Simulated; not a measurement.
**Molecular dynamics of LaCr₂Si₂C**

input.yaml

```yaml
crystal:
  lattice:
    - [-4.086651, -4.086651, 0.0]
    - [4.086651, -4.086651, 0.0]
    - [0.0, 0.0, 5.650171]
  atoms:
    - { symbol: La, position: [0.5, 0.5, 0.0] }
    - { symbol: Cr, position: [0.25, 0.25, 0.5] }
    - { symbol: Cr, position: [0.25, 0.75, 0.5] }
    - { symbol: Si, position: [0.0, 0.5, 0.775303] }
    - { symbol: Si, position: [0.0, 0.5, 0.224697] }
    - { symbol: C, position: [0.5, 0.5, 0.5] }
    - { symbol: La, position: [0.0, 0.0, 0.0] }
    - { symbol: Cr, position: [0.75, 0.75, 0.5] }
    - { symbol: Cr, position: [0.75, 0.25, 0.5] }
    - { symbol: Si, position: [0.5, 0.0, 0.775303] }
    - { symbol: Si, position: [0.5, 0.0, 0.224697] }
    - { symbol: C, position: [0.0, 0.0, 0.5] }
basis:
  ecutwfc: 420.0
kpoints:
  mp_grid: { grid: [2, 2, 2] }
hamiltonian:
  xc: pbe
scf:
  occupations: { method: fermi_dirac, width: 0.3 }
  lower_state_search: "off"
md:
  timestep: 1.5
  n_steps: 410
  ensemble: nvt_langevin
  temperature: 300.0
  initial_velocities: maxwell_boltzmann
  seed: 709035
  friction: 0.02
  temperature_schedule: [{ n_steps: 410, end_temperature: 3500.0 }]
```

Run as:

```bash
$ dft run input.yaml --threads 1 --pin off --max-ram 3072MiB --backend cpu --events-out ev --progress --plain --runs-dir out
```

It starts from an unrelaxed structure (largest force component 0.60 eV/Å).

Output, in part (step lines):

```
md step     0: t =     0.00 fs  T =   275.0 K (target 300.0 K)  F+E_penalty+E_count = -29062.27391016 eV  E_kin = 0.426558 eV  (8 SCF iters)
md step     1: t =     1.50 fs  T =   270.4 K (target 303.9 K)  F+E_penalty+E_count = -29062.27252813 eV  E_kin = 0.419367 eV  (7 SCF iters)
md step     2: t =     3.00 fs  T =   251.1 K (target 311.7 K)  F+E_penalty+E_count = -29062.26534573 eV  E_kin = 0.389555 eV  (7 SCF iters)
md step     3: t =     4.50 fs  T =   256.0 K (target 319.5 K)  F+E_penalty+E_count = -29062.25172288 eV  E_kin = 0.397161 eV  (7 SCF iters)
md step     4: t =     6.00 fs  T =   266.6 K (target 327.3 K)  F+E_penalty+E_count = -29062.23273984 eV  E_kin = 0.413577 eV  (7 SCF iters)
md step     5: t =     7.50 fs  T =   254.3 K (target 335.1 K)  F+E_penalty+E_count = -29062.21052847 eV  E_kin = 0.394488 eV  (5 SCF iters)
md step     6: t =     9.00 fs  T =   212.6 K (target 342.9 K)  F+E_penalty+E_count = -29062.18664594 eV  E_kin = 0.329810 eV  (5 SCF iters)
md step     7: t =    10.50 fs  T =   235.0 K (target 350.7 K)  F+E_penalty+E_count = -29062.16036587 eV  E_kin = 0.364515 eV  (5 SCF iters)
[... lines left out ...]
md step   409: t =   613.50 fs  T =  2524.1 K (target 3488.3 K)  F+E_penalty+E_count = -29057.97813977 eV  E_kin = 3.915147 eV  (6 SCF iters)
md step   410: t =   615.00 fs  T =  2277.2 K (target 3496.1 K)  F+E_penalty+E_count = -29057.95871332 eV  E_kin = 3.532180 eV  (8 SCF iters)
```

The steps, from the saved trajectory:

| time (fs) | T (K) | potential energy less start (eV) |
| --- | --- | --- |
| 0.0 | 275 | 0.000 |
| 19.5 | 183 | 0.287 |
| 39.0 | 331 | 0.250 |
| 58.5 | 414 | 0.389 |
| 78.0 | 287 | 0.704 |
| 97.5 | 794 | 0.531 |
| 117.0 | 783 | 1.227 |
| 136.5 | 646 | 0.914 |
| 156.0 | 616 | 0.937 |
| 175.5 | 904 | 0.719 |
| 195.0 | 792 | 0.907 |
| 214.5 | 840 | 1.070 |
| 234.0 | 1045 | 0.986 |
| 253.5 | 1106 | 1.185 |
| 273.0 | 1014 | 1.975 |
| 292.5 | 992 | 1.969 |
| 312.0 | 947 | 1.825 |
| 331.5 | 1961 | 1.357 |
| 351.0 | 1530 | 2.103 |
| 370.5 | 1627 | 1.987 |
| 390.0 | 1376 | 1.832 |
| 409.5 | 1370 | 2.307 |
| 429.0 | 1631 | 2.507 |
| 448.5 | 1528 | 2.886 |
| 468.0 | 2477 | 2.557 |
| 487.5 | 2330 | 2.535 |
| 507.0 | 2566 | 2.529 |
| 526.5 | 2067 | 2.608 |
| 546.0 | 1497 | 3.992 |
| 565.5 | 3190 | 2.547 |
| 585.0 | 2048 | 3.465 |
| 604.5 | 3429 | 3.927 |

All steps were run. The schedule's set-point averaged 2700 K over the second half and the system 1959 K, so it lags behind the ramp. A run of 0.61 ps of so small a system gives no equilibrium averages. Spin polarisation was left off. Limits of this set-up: coarse k mesh, magnetic elements without spin.

Mean squared displacements from the first frame to the last, about the centre of mass: La 0.17 Å², Cr 0.06 Å², Si 0.18 Å², C 0.06 Å².

Last frame:

```xyz
12
Lattice="-4.0867 -4.0867 0.0000 4.0867 -4.0867 0.0000 0.0000 0.0000 5.6502" Properties=species:S:1:pos:R:3
La 0.181 -3.893 0.200
Cr 0.361 -1.788 2.765
Cr 2.434 -3.676 2.653
Si 2.221 -1.544 4.213
Si 2.512 -1.679 1.578
C 0.626 -3.776 2.897
La 0.447 0.447 -0.492
Cr 0.381 -5.758 2.935
Cr -1.385 -3.439 2.847
Si -2.000 -1.211 4.598
Si -1.631 -2.000 1.208
C 0.371 0.237 2.786
```

The run took 31 min on 1 thread of Arm Neoverse V2, with other jobs on the host, peak memory 0.64 GiB.
